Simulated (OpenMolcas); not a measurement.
**Os³⁺ among point charges: CASSCF and CASPT2 levels and susceptibility**

Aim: the splitting of the states of Os³⁺ in the field of 6 point charges, its lowest levels with spin-orbit coupling and its magnetic susceptibility.

Method: state-averaged CASSCF and CASPT2, spin-orbit coupling by RASSI with atomic mean-field integrals. Code: OpenMolcas 26.06.

## Step 1: Starting point

| Item | Value |
| --- | --- |
| Species | Os³⁺ (osmium, Z = 76, 73 electrons) |
| Basis | ANO-RCC-VDZP [7s6p4d2f1g], 68 functions |
| Scalar Hamiltonian | DKH2, point nucleus |
| Inactive shells | 1s 2s 2p 3s 3p 3d 4s 4p 4d 4f 5s 5p |
| Active space | 5 electrons in 5 orbitals (5d) |
| Some configurations of this space | 5d5 |
| Orbitals | optimised for each spin and parity, averaged over all roots |

The outer shells:

5d5
```
5d [↑ ][↑ ][↑ ][↑ ][↑ ]
```

The ion sits among 6 point charges of -1 e arranged as an octahedron (Oh), 2.37 Å from the ion.

The work runs as a chain of OpenMolcas steps in one folder; each step below is one input file. Labels, J, g values, rates, χT and fits are worked out afterwards by a script from the matrices that RASSI stores. The input lists half of the charges; inversion (Group=XYZ) makes the rest.

## Step 2: Basis and integrals

File a.inp:

```
&GATEWAY
Coord
1

Os 0.0 0.0 0.0
Basis=ANO-RCC-VDZP
Group=XYZ
NoMove
AngMom=0.0 0.0 0.0
AMFI
XField
3 Angstrom 0
2.370000 0.000000 0.000000 -1.000000
0.000000 2.370000 0.000000 -1.000000
0.000000 0.000000 2.370000 -1.000000
&SEWARD
```

Command:

```
$ OMP_NUM_THREADS=1 MOLCAS_MEM=1689 MOLCAS_PROJECT=a pymolcas a.inp > a.log
```

Output:

```text
Basis set label: OS.ANO-RCC...7S6P4D2F1G.

      Electronic valence basis set:
      ------------------
      Associated Effective Charge  76.000000 au
      Associated Actual Charge     76.000000 au
      Nuclear Model: Point charge

      Shell  nPrim  nBasis  Cartesian Spherical Contaminant
         s      24       7        X
         p      21       6        X
         d      15       4                 X
         f      11       2                 X
         g       4       1                 X
                  Relativistic Douglas-Kroll-Hess integrals:
                    - DKH order of Hamiltonian: 2
                    - DKH order of Properties : 0
                  Atomic mean-field integrals
```

## Step 3: Reference wave functions, sextets of even parity, 1 root

File a.inp:

```
&RASSCF
FileOrb=start.orb
Symmetry=1
Spin=6
nActEl=5 0 0
Inactive=15 19
Ras2=5 0
CIRoot=1 1 1
SDav=1
CIMx=300
Iter=120 100
PrWF=0.3
OrbListing=Nothing
MaxOrb=0
>>> COPY $Project.JobIph JOB001
```

start.orb holds the contracted functions of the basis, ordered by shell, or the orbitals of the step before.

Output, shortened:

```text
[...]
      Number of active orbitals                  5
[...]
      Spin quantum number                      2.5
[...]
      Active orbitals                            5   0
[...]
      Number of CSFs                             1
      Number of root(s) required                 1
[...]
      Convergence after  9 iterations
[...]
      Natural orbitals and occupation numbers for root  1
      sym 1:   1.000000   1.000000   1.000000   1.000000   1.000000
::    RASSCF root number  1 Total energy: -17239.83555156
```

## Step 4: Reference wave functions, quartets of even parity, 24 roots

File a.inp:

```
&RASSCF
FileOrb=start.orb
Symmetry=1
Spin=4
nActEl=5 0 0
Inactive=15 19
Ras2=5 0
CIRoot=24 24 1
SDav=24
CIMx=300
Iter=120 100
PrWF=0.3
OrbListing=Nothing
MaxOrb=0
>>> COPY $Project.JobIph JOB002
```

Output, shortened:

```text
[...]
      Number of active orbitals                  5
[...]
      Spin quantum number                      1.5
[...]
      Active orbitals                            5   0
[...]
      Number of CSFs                            24
      Number of root(s) required                24
[...]
      Convergence after  7 iterations
[...]
      Natural orbitals and occupation numbers for root  1
      sym 1:   1.601787   1.017692   0.381460   0.809741   1.189320
      Natural orbitals and occupation numbers for root  2
      sym 1:   1.028445   1.761738   0.236162   0.960164   1.013491
      Natural orbitals and occupation numbers for root  3
      sym 1:   1.580742   1.215083   0.404395   0.786664   1.013116
::    RASSCF root number  1 Total energy: -17239.72961517
::    RASSCF root number  2 Total energy: -17239.72961517
::    RASSCF root number  3 Total energy: -17239.72961517
[...]
::    RASSCF root number 21 Total energy: -17239.64471285
::    RASSCF root number 22 Total energy: -17239.64231807
::    RASSCF root number 23 Total energy: -17239.64231807
::    RASSCF root number 24 Total energy: -17239.64231807
```

## Step 5: Reference wave functions, doublets of even parity, 75 roots

File a.inp:

```
&RASSCF
FileOrb=start.orb
Symmetry=1
Spin=2
nActEl=5 0 0
Inactive=15 19
Ras2=5 0
CIRoot=75 75 1
SDav=75
CIMx=300
Iter=120 100
PrWF=0.3
OrbListing=Nothing
MaxOrb=0
>>> COPY $Project.JobIph JOB003
```

Command:

```
$ OMP_NUM_THREADS=1 MOLCAS_MEM=1689 MOLCAS_PROJECT=a pymolcas a.inp > a.log
```

Output, shortened:

```text
[...]
      Number of active orbitals                  5
[...]
      Spin quantum number                      0.5
[...]
      Active orbitals                            5   0
[...]
      Number of CSFs                            75
      Number of root(s) required                75
[...]
      Convergence after  7 iterations
[...]
      Natural orbitals and occupation numbers for root  1
      sym 1:   1.693070   1.045482   0.253749   1.676287   0.331411
      Natural orbitals and occupation numbers for root  2
      sym 1:   1.672717   1.666297   0.351682   1.063581   0.245723
      Natural orbitals and occupation numbers for root  3
      sym 1:   1.691689   1.701390   0.319802   1.030524   0.256596
::    RASSCF root number  1 Total energy: -17239.68407701
::    RASSCF root number  2 Total energy: -17239.68407701
::    RASSCF root number  3 Total energy: -17239.68407701
[...]
::    RASSCF root number 27 Total energy: -17239.63727161
::    RASSCF root number 28 Total energy: -17239.63727161
::    RASSCF root number 29 Total energy: -17239.63613250
::    RASSCF root number 30 Total energy: -17239.63613250
```

## Step 6: State interaction with spin-orbit coupling

File a.inp:

```
&RASSI
NrOfJobIphs=3 1 24 75
1
1 2 3 4 5 6 7 8 9 10 11 12 13 14 15 16 17 18 19 20 21 22 23 24
1 2 3 4 5 6 7 8 9 10 11 12 13 14 15 16 17 18 19 20 21 22 23 24 25 26 27
28 29 30 31 32 33 34 35 36 37 38 39 40 41 42 43 44 45 46 47 48 49 50 51
52 53 54 55 56 57 58 59 60 61 62 63 64 65 66 67 68 69 70 71 72 73 74 75
IphNames
JOB001
JOB002
JOB003
EJob
SpinOrbit
DIPRint=1.0
SOCoupling=1000.0
Subsets=2
Property=9
'ANGMOM' 1 'ANGMOM' 2 'ANGMOM' 3 'MLTPL  1' 1 'MLTPL  1' 2 'MLTPL  1' 3
'AMFI' 1 'AMFI' 2 'AMFI' 3
SOProperty=3
'ANGMOM' 1 'ANGMOM' 2 'ANGMOM' 3
```

Command:

```
$ OMP_NUM_THREADS=1 MOLCAS_MEM=1689 MOLCAS_PROJECT=a pymolcas a.inp > a.log
```

Output:

```text
SPIN-FREE ENERGIES:
  (Shifted by EMIN (a.u.) =     -17239.8355515612)

 SF State       Relative EMIN(au)   Rel lowest level(eV)    D:o, cm**(-1)      L_eff

     1             0.0000000000        0.0000000000              0.0000         0.0
     2             0.1059363955        2.8826761742          23250.3513         3.5
     3             0.1059363955        2.8826761742          23250.3513         3.5
     4             0.1059363955        2.8826761742          23250.3513         3.5
     5             0.1120072025        3.0478712494          24582.7395         4.0
     6             0.1120072025        3.0478712494          24582.7395         4.0
     7             0.1120072025        3.0478712494          24582.7395         4.0
     8             0.1137119676        3.0942602715          24956.8922         4.0
     9             0.1137119676        3.0942602715          24956.8922         4.0
    10             0.1139787813        3.1015206405          25015.4510         4.0
    11             0.1370326476        3.7288483009          30075.1898         2.1
    12             0.1370326476        3.7288483009          30075.1898         2.1
    13             0.1370326476        3.7288483009          30075.1898         2.1
    14             0.1400913561        3.8120800010          30746.4987         2.0
    15             0.1400913561        3.8120800010          30746.4987         2.0
    16             0.1400913561        3.8120800010          30746.4987         2.0
    17             0.1402421539        3.8161834164          30779.5950         2.0
    18             0.1402421539        3.8161834164          30779.5950         2.0
    26             0.1514745477        4.1218324237          33244.8205         5.4
    27             0.1514745477        4.1218324237          33244.8205         5.4
    28             0.1514745477        4.1218324237          33244.8205         5.4
    29             0.1565815334        4.2608005834          34365.6743         5.6
    30             0.1576751815        4.2905602656          34605.7023         5.8
    31             0.1576751815        4.2905602656          34605.7023         5.8
    32             0.1576751815        4.2905602656          34605.7023         5.8
    33             0.1592787771        4.3341963246          34957.6509         5.8
    34             0.1592787771        4.3341963246          34957.6509         5.8
    35             0.1592787771        4.3341963246          34957.6509         5.8
    36             0.1610763232        4.3831100444          35352.1666         5.9
    37             0.1610763232        4.3831100444          35352.1666         5.9
    38             0.1631687404        4.4400476196          35811.3992         6.0
    39             0.1754585274        4.7744697587          38508.6956         3.6
    40             0.1754585274        4.7744697587          38508.6956         3.6
    41             0.1754585274        4.7744697587          38508.6956         3.6
    42             0.1804879184        4.9113264606          39612.5194         2.9
    43             0.1804879184        4.9113264606          39612.5194         2.9
    44             0.1864182475        5.0726989366          40914.0762         3.5
    45             0.1864182475        5.0726989366          40914.0762         3.5
    46             0.1864182475        5.0726989366          40914.0762         3.5
    19             0.1885118883        5.1296698057          41373.5772         3.0
Eigenvalues of complex Hamiltonian:
   -----------------------------------
  (Shifted by EMIN (a.u.) =     -17239.8355515612)

 SO State       Relative EMIN(au)   Rel lowest level(eV)    D:o, cm**(-1)     J-value

     1            -0.0143047497        0.0000000000              0.0000         2.0
     2            -0.0143047497        0.0000000000              0.0000         2.0
     3            -0.0141351832        0.0046141390             37.2155         2.0
     4            -0.0141351832        0.0046141390             37.2155         2.0
     5            -0.0141351832        0.0046141390             37.2155         2.1
     6            -0.0141351832        0.0046141390             37.2155         1.7
     7             0.0670968417        2.2150501443          17865.5843         2.2
     8             0.0670968417        2.2150501443          17865.5843         2.2
     9             0.0773458351        2.4939394631          20114.9783         2.3
    10             0.0773458351        2.4939394634          20114.9783         1.9
    11             0.0773458351        2.4939394634          20114.9783         1.9
    12             0.0773458351        2.4939394631          20114.9783         2.3
    13             0.0909879242        2.8651596195          23109.0708         2.6
    14             0.0909879242        2.8651596195          23109.0708         3.2
    15             0.0909879242        2.8651596195          23109.0708         3.2
    16             0.0909879242        2.8651596195          23109.0708         2.6
    17             0.0919630431        2.8916939563          23323.0847         2.8
    18             0.0919630431        2.8916939563          23323.0847         2.8
    19             0.0941643033        2.9515932967          23806.2054         3.1
    20             0.0941643033        2.9515932968          23806.2054         3.0
    21             0.0941643033        2.9515932967          23806.2054         3.1
    22             0.0941643033        2.9515932968          23806.2054         3.0
    23             0.0943162718        2.9557285720          23839.5587         2.7
    24             0.0943162718        2.9557285720          23839.5587         2.7
    25             0.0979471935        3.0545309834          24636.4539         3.6
    26             0.0979471935        3.0545309834          24636.4539         3.6
    27             0.0979471935        3.0545309834          24636.4539         3.6
    28             0.0979471935        3.0545309834          24636.4539         3.6
    29             0.0989757980        3.0825207379          24862.2064         4.1
    30             0.0989757980        3.0825207379          24862.2064         4.1
    31             0.1003420433        3.1196981663          25162.0626         4.3
    32             0.1003420433        3.1196981663          25162.0626         4.3
    33             0.1012774338        3.1451514391          25367.3571         4.5
    34             0.1012774338        3.1451514392          25367.3571         3.8
    35             0.1012774338        3.1451514392          25367.3571         3.8
    36             0.1012774338        3.1451514391          25367.3571         4.5
    37             0.1030645945        3.1937825583          25759.5936         3.3
    38             0.1030645945        3.1937825583          25759.5936         3.3
    39             0.1045605697        3.2344901184          26087.9222         4.0
    40             0.1045605697        3.2344901185          26087.9222         3.3
    41             0.1045605697        3.2344901185          26087.9222         3.0
Weights of the five most important spin-orbit-free states for each spin-orbit state.

 SO State  Total energy (au)           Spin-free states, spin, and weights
 -------------------------------------------------------------------------------------------------------
    1        -0.014305       1 2.5  0.8848   14 1.5  0.0222   15 1.5  0.0222   16 1.5  0.0222    4 1.5  0.0116
    2        -0.014305       1 2.5  0.8848   15 1.5  0.0222   16 1.5  0.0222   14 1.5  0.0222    2 1.5  0.0116
    3        -0.014135       1 2.5  0.8898   14 1.5  0.0317   15 1.5  0.0231    4 1.5  0.0141   16 1.5  0.0135
    4        -0.014135       1 2.5  0.8898   14 1.5  0.0297   15 1.5  0.0281    2 1.5  0.0135    4 1.5  0.0132
    5        -0.014135       1 2.5  0.8898   16 1.5  0.0331   15 1.5  0.0225    3 1.5  0.0151   14 1.5  0.0128
    6        -0.014135       1 2.5  0.8898   16 1.5  0.0340   15 1.5  0.0174   14 1.5  0.0169    3 1.5  0.0162
    7         0.067097       3 1.5  0.0913    2 1.5  0.0913    4 1.5  0.0913   39 0.5  0.0558   40 0.5  0.0558
    8         0.067097       3 1.5  0.0913    2 1.5  0.0913    4 1.5  0.0913   39 0.5  0.0558   40 0.5  0.0558
    9         0.077346      11 1.5  0.0990    2 1.5  0.0862    4 1.5  0.0844    3 1.5  0.0828   43 0.5  0.0762
   10         0.077346       3 1.5  0.0861    4 1.5  0.0841    2 1.5  0.0832   42 0.5  0.0763   12 1.5  0.0755
   11         0.077346       3 1.5  0.0861    4 1.5  0.0846    2 1.5  0.0827   42 0.5  0.0762   12 1.5  0.0756
   12         0.077346      11 1.5  0.0990    2 1.5  0.0858    4 1.5  0.0847    3 1.5  0.0828   43 0.5  0.0763
```

Time for these steps: 23 s (1 thread, shared host).

States without spin-orbit coupling:

| state | degeneracy | E (cm-1) | free-ion L (%) |
| --- | --- | --- | --- |
| 6A1 | 1 | 0 | S (100) |
| 4T1 | 3 | 23250 | G (78) |
| 4T2 | 3 | 24583 | G (98) |
| 4E | 2 | 24957 | G (100) |
| 4A1 | 1 | 25015 | G (100) |
| 4T2 | 3 | 30075 | D (95) |
| 4T1 | 3 | 30746 | P (78) |
| 4E | 2 | 30780 | D (100) |
| 2T2 | 3 | 33245 | I (69) |
| 2A2 | 1 | 34366 | I (83) |
| 2T1 | 3 | 34606 | I (87) |
| 2T2 | 3 | 34958 | I (89) |
| 2E | 2 | 35352 | I (96) |
| 2A1 | 1 | 35811 | I (100) |
| 2T2 | 3 | 38509 | D (50) |
| 2E | 2 | 39613 | D (79) |
| 2T1 | 3 | 40914 | F (72) |
| 4T1 | 3 | 41374 | F (99) |
| 4A2 | 1 | 41884 | F (100) |
| 2T2 | 3 | 42167 | F (31) |
| 4T2 | 3 | 42410 | F (94) |
| 2A2 | 1 | 42487 | F (84) |
| 2T1 | 3 | 43517 | H (77) |
| 2E | 2 | 43767 | G (57) |

With spin-orbit coupling:

```
E (cm-1)  Degeneracy  Label  2S+1               g
     0.0           2     Γ7     6  3.25 3.25 3.25
    37.2           4     Γ8     6                
   17866           2     Γ7     4  1.96 1.96 1.96
   20115           4     Γ8     4                
   23109           4     Γ8     4                
   23323           2     Γ7     4  2.74 2.74 2.74
   23806           4     Γ8     4                
   23840           2     Γ6     4  0.81 0.81 0.81
   24636           4     Γ8     4                
   24862           2     Γ7     4  3.46 3.46 3.46
   25162           2     Γ6     4  3.69 3.69 3.69
   25367           4     Γ8     4                
   25760           2     Γ6     4  1.56 1.56 1.56
   26088           4     Γ8     4                
   26535           4     Γ8     4                
   27103           4     Γ8     4                
   27583           2     Γ7     4  2.10 2.10 2.10
   29914           2     Γ6     4  1.31 1.31 1.31
   30415           2     Γ6     4  2.50 2.50 2.50
   31260           4     Γ8     4                
   32338           2     Γ7     4  3.30 3.30 3.30
   33284           2     Γ7     2  2.23 2.23 2.23
   33815           4     Γ8     4                
   34387           4     Γ8     2
```

The table of states holds 24 of 43 computed; the rest, higher up, is left out. Principal g values are given for doublets only; a zero marks a field direction without first-order Zeeman splitting.

Powder χT (cm³ K/mol): 1.23 at 2 K, 1.58 at 5 K, 2.18 at 10 K, 3.13 at 20 K, 3.95 at 50 K, 4.12 at 100 K, 4.15 at 150 K, 4.16 at 200 K, 4.16 at 250 K, 4.17 at 300 K.

A ligand-field fit to the states below 45000 cm-1 gives 10Dq = 3433 cm-1, B = 821 cm-1 and C = 3326 cm-1 (C/B = 4.05), with a deviation of 78 cm-1.

Orbitals of the lowest block (energies include the constant potential of the surroundings):

| shell | space | energy (hartree) | mean occupation | ⟨r²⟩ (bohr²) |
| --- | --- | --- | --- | --- |
| 1s | inactive | -2723.5368 | 2.000 | 0.000402 |
| 2s | inactive | -479.8167 | 2.000 | 0.00656 |
| 2p | inactive | -419.6429 | 6.000 | 0.00546 |
| 3s | inactive | -113.8698 | 2.000 | 0.0428 |
| 3p | inactive | -95.7711 | 6.000 | 0.0435 |
| 3d | inactive | -74.6182 | 10.000 | 0.0364 |
| 4s | inactive | -25.1055 | 2.000 | 0.211 |
| 4p | inactive | -19.0299 | 6.000 | 0.239 |
| 4d | inactive | -11.1565 | 10.000 | 0.277 |
| 4f | inactive | -2.3916 | 14.000 | 0.372 |
| 5s | inactive | -3.7408 | 2.000 | 1.17 |
| 5p | inactive | -2.0665 | 6.000 | 1.54 |
| 5d | RAS2 |  | 5.000 | 3.03 |

[end of part 1 of 2]

Cost: of two timed runs behind this, the shorter took 9.6 s of wall time and the longer 23 s, on one thread (processor not recorded).
